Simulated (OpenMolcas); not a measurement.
# Ir⁶⁺ among point charges: CASSCF and CASPT2 levels and susceptibility, part 2 of 2

How does a field of 5 point charges split the states of Ir⁶⁺, and what χT follows?

OpenMolcas 26.06; ANO-RCC-VDZP, DKH2, active space 3 electrons in 5 orbitals (5d), orbitals: per spin and parity. Surroundings: 5 point charges of -2 e arranged as a trigonal bipyramid (D3h), 2.16 Å from the ion, with the axial distance 2.484 Å. Earlier steps stand in the parts before.

## (6) CASPT2: IPEA 0.25, imaginary shift 0.1 (closed shells correlated: 4f 5s 5p)

The input, a.inp:

```
>>> COPY JOB001 $Project.JobIph
&CASPT2
Multistate=10 1 2 3 4 5 6 7 8 9 10
NoMult
Frozen=23
IPEA=0.25
Imaginary=0.1
MaxIter=60
WThr=0.0 0.3 0.05
PrWF=0.5
NoMix
>>> COPY JOB002 $Project.JobIph
&CASPT2
Multistate=40 1 2 3 4 5 6 7 8 9 10 11 12 13 14 15 16 17 18 19 20 21 22
23 24 25 26 27 28 29 30 31 32 33 34 35 36 37 38 39 40
NoMult
Frozen=23
IPEA=0.25
Imaginary=0.1
MaxIter=60
WThr=0.0 0.3 0.05
PrWF=0.5
NoMix
```

Standard output:

```text
Orbital specifications:
      -----------------------

      Symmetry species                           1
                                                 a
      Frozen orbitals                           23
      Inactive orbitals                         11
      Active orbitals                            5
      Secondary orbitals                        20
      Deleted orbitals                           0
      Number of basis functions                 59
Type of calculation                        SS-CASPT2
      Fock operator                              state-specific
      IPEA shift                                 0.25
      Real shift                                 0.00
      Imaginary shift                            0.10
      The input orbitals will be transformed to quasi-canonical
Reference energy:      -17816.4445919294
      E2 (Non-variational):      -0.1894960756
      Shift correction:          -0.0000558760
      E2 (Variational):          -0.1895519515
      Total energy:          -17816.6341438809
      Residual norm:              0.0000001543
      Reference weight:           0.96974
      Contributions to the CASPT2 correlation energy
      Active & Virtual Only:         -0.0087125055
      One Inactive Excited:          -0.0710232183
      Two Inactive Excited:          -0.1097603518
Reference energy:      -17816.4445919275
      E2 (Non-variational):      -0.1900783428
      Shift correction:          -0.0000566987
      E2 (Variational):          -0.1901350416
      Total energy:          -17816.6347269691
      Residual norm:              0.0000001647
      Reference weight:           0.96951
      Contributions to the CASPT2 correlation energy
      Active & Virtual Only:         -0.0088485652
      One Inactive Excited:          -0.0714472525
      Two Inactive Excited:          -0.1097825251
::    CASPT2 Root  1     Total energy: -17816.63414388
::    CASPT2 Root  2     Total energy: -17816.63472697
::    CASPT2 Root  3     Total energy: -17816.62439630
::    CASPT2 Root  4     Total energy: -17816.62439639
::    CASPT2 Root  5     Total energy: -17816.62422419
::    CASPT2 Root  6     Total energy: -17816.62420914
::    CASPT2 Root  7     Total energy: -17816.61898406
::    CASPT2 Root  8     Total energy: -17816.56998473
::    CASPT2 Root  9     Total energy: -17816.56519764
::    CASPT2 Root 10     Total energy: -17816.56519793
Orbital specifications:
      -----------------------

      Symmetry species                           1
                                                 a
      Frozen orbitals                           23
      Inactive orbitals                         11
      Active orbitals                            5
      Secondary orbitals                        20
      Deleted orbitals                           0
      Number of basis functions                 59
Type of calculation                        SS-CASPT2
      Fock operator                              state-specific
      IPEA shift                                 0.25
      Real shift                                 0.00
      Imaginary shift                            0.10
      The input orbitals will be transformed to quasi-canonical
Reference energy:      -17816.3673093681
      E2 (Non-variational):      -0.1957408824
      Shift correction:          -0.0000664755
      E2 (Variational):          -0.1958073579
      Total energy:          -17816.5631167260
      Residual norm:              0.0000001870
      Reference weight:           0.96766
      Contributions to the CASPT2 correlation energy
      Active & Virtual Only:         -0.0114187127
      One Inactive Excited:          -0.0725573328
      Two Inactive Excited:          -0.1117648369
Reference energy:      -17816.3673093681
      E2 (Non-variational):      -0.1957406878
      Shift correction:          -0.0000664777
      E2 (Variational):          -0.1958071654
      Total energy:          -17816.5631165335
      Residual norm:              0.0000001871
      Reference weight:           0.96766
      Contributions to the CASPT2 correlation energy
      Active & Virtual Only:         -0.0114189251
      One Inactive Excited:          -0.0725569270
      Two Inactive Excited:          -0.1117648356
::    CASPT2 Root  1     Total energy: -17816.56311673
::    CASPT2 Root  2     Total energy: -17816.56311653
::    CASPT2 Root  3     Total energy: -17816.56387592
::    CASPT2 Root  4     Total energy: -17816.56253486
::    CASPT2 Root  5     Total energy: -17816.56255922
::    CASPT2 Root  6     Total energy: -17816.56126158
::    CASPT2 Root  7     Total energy: -17816.56125356
::    CASPT2 Root  8     Total energy: -17816.55650448
::    CASPT2 Root  9     Total energy: -17816.55642500
::    CASPT2 Root 10     Total energy: -17816.54566143
::    CASPT2 Root 11     Total energy: -17816.54373103
::    CASPT2 Root 12     Total energy: -17816.54373030
::    CASPT2 Root 13     Total energy: -17816.54071371
::    CASPT2 Root 14     Total energy: -17816.54054051
::    CASPT2 Root 15     Total energy: -17816.53244198
::    CASPT2 Root 16     Total energy: -17816.53243522
::    CASPT2 Root 17     Total energy: -17816.53230977
::    CASPT2 Root 18     Total energy: -17816.53226910
::    CASPT2 Root 19     Total energy: -17816.53740796
::    CASPT2 Root 20     Total energy: -17816.53740690
::    CASPT2 Root 21     Total energy: -17816.53776855
::    CASPT2 Root 22     Total energy: -17816.52538641
::    CASPT2 Root 23     Total energy: -17816.52538972
::    CASPT2 Root 24     Total energy: -17816.53201888
::    CASPT2 Root 25     Total energy: -17816.53202065
::    CASPT2 Root 26     Total energy: -17816.52889467
::    CASPT2 Root 27     Total energy: -17816.52479673
::    CASPT2 Root 28     Total energy: -17816.52472027
::    CASPT2 Root 29     Total energy: -17816.48057248
::    CASPT2 Root 30     Total energy: -17816.48068620
```

Time for this run: 9.6 s (1 thread, shared host).

SS-CASPT2: lowest energy less the reference's lowest, -0.1898 hartree; reference weights 0.964 to 0.970.

Spin-free states, with their symmetry labels:

```tsv
state	degeneracy	E (cm-1)	free-ion L (%)
4E	2	0	F (100)
4E	2	2203	F (100)
4A1	1	2241	F (100)
4A2	1	2244	F (100)
4A2	1	3391	F (97)
4A2	1	14145	P (97)
4E	2	15196	P (100)
2A1	1	15486	G (95)
2E	2	15653	G (84)
2E	2	15778	G (88)
2E	2	16061	G (90)
2A2	1	17104	G (100)
2A1	1	17121	G (100)
2A2	1	19484	H (73)
2E	2	19907	H (55)
2E	2	20589	H (76)
2A2	1	21216	P (71)
2E	2	21295	P (69)
2E	2	22386	H (100)
2A1	1	22414	H (100)
2A2	1	22423	H (100)
2E	2	22478	D (93)
2A1	1	23164	D (95)
2E	2	23933	H (88)
```

With spin-orbit coupling:

| E (cm-1) | Degeneracy | Label | 2S+1 | g |
| --- | --- | --- | --- | --- |
| 0 | 2 | E3/2 | 4 | 0.00 0.00 1.61 |
| 250 | 2 | E1/2 | 4 | 0.02 1.15 1.15 |
| 7980 | 2 | E1/2 | 4 | 0.00 0.00 5.35 |
| 8210 | 2 | E1/2 | 4 | 1.26 3.34 3.34 |
| 8850 | 2 | E3/2 | 4 | 0.00 0.00 2.63 |
| 14280 | 2 | E1/2 | 4 | 0.01 0.01 8.58 |
| 14540 | 2 | E3/2 | 4 | 0.00 0.00 3.62 |
| 14580 | 2 | E1/2 | 4 | 1.22 4.81 4.81 |
| 14810 | 2 | E1/2 | 4 | 0.01 0.01 5.56 |
| 17230 | 2 | E3/2 | 4 | 0.00 0.00 3.77 |
| 17820 | 2 | E1/2 | 4 | 0.05 0.05 8.22 |
| 17970 | 2 | E1/2 | 4 | 0.42 0.42 1.25 |
| 18060 | 2 | E1/2 | 4 | 0.05 0.05 6.26 |
| 18990 | 2 | E1/2 | 4 | 1.45 3.55 3.55 |
| 19070 | 2 | E3/2 | 4 | 0.00 0.00 10.85 |
| 19240 | 2 | E3/2 | 4 | 0.00 0.00 4.16 |
| 20920 | 2 | E1/2 | 4 | 2.12 2.16 2.16 |
| 27910 | 2 | E1/2 | 2 | 1.21 3.25 3.25 |
| 27950 | 2 | E1/2 | 2 | 0.01 0.01 6.65 |
| 28370 | 2 | E3/2 | 2 | 0.00 0.00 3.41 |
| 29010 | 2 | E1/2 | 2 | 0.00 0.00 4.97 |
| 29440 | 2 | E3/2 | 2 | 0.00 0.00 3.06 |
| 29460 | 2 | E1/2 | 2 | 1.11 4.57 4.57 |
| 29710 | 2 | E1/2 | 2 | 0.00 0.00 5.32 |

Powder χT (cm³ K/mol): 0.08 at 2 K, 0.08 at 5 K, 0.08 at 10 K, 0.09 at 20 K, 0.09 at 50 K, 0.10 at 100 K, 0.11 at 150 K, 0.11 at 200 K, 0.12 at 250 K, 0.12 at 300 K.

## (7) The methods side by side

A. CASSCF
B. SS-CASPT2, IPEA 0.25, imaginary shift 0.1 (closed shells correlated: 4f 5s 5p)

```tsv
method	ground state	first state of that spin (cm-1)	first gap with spin-orbit (cm-1)	χT at 300 K
A	4E	4E 2515	339.0	0.12
B	4E	4E 2203	251.4	0.12
```

## (8) Results

This closing draws on all 2 parts.

```
                                            quantity                                                                           value
                                              method  SS-CASPT2, IPEA 0.25, imaginary shift 0.1 (closed shells correlated: 4f 5s 5p)
                              spin-free ground state                                                  4E, 2-fold in its orbital part
first state of the same spin within the active space                                                                 4E at 2200 cm⁻¹
                                        lowest level                                               2-fold E3/2, g = 0.00, 0.00, 1.61
                                          next level                                                                      251.4 cm⁻¹
                                         χT at 300 K                                                                  0.12 cm³ K/mol
                           effective moment at 300 K                                                                         0.99 μB
```

Cost by method:

```tsv
method	time of its own steps	time with the reference
A. CASSCF	11 s	11 s
B. SS-CASPT2, IPEA 0.25, imaginary shift 0.1, +4f 5s 5p	9.6 s	21 s
```

Times are of one thread on a shared host.

**Reading.** The spin-free ground state (4E) comes to 100 % from free-ion F terms and keeps the highest spin of the shell. χT at 300 K is 0.12, against 1.88 cm³ K/mol for the spin alone, so spin-orbit coupling lowers it. CASPT2 does not keep the components of a term degenerate, and the means are used. The field of point charges can differ much from that of real complexes. Point charges carry no covalency, so the field is a model and not that of real ligands.

Cost: of two timed runs behind this, the shorter needed 9.6 s of wall time and the longer 11 s, on one thread (processor not recorded).
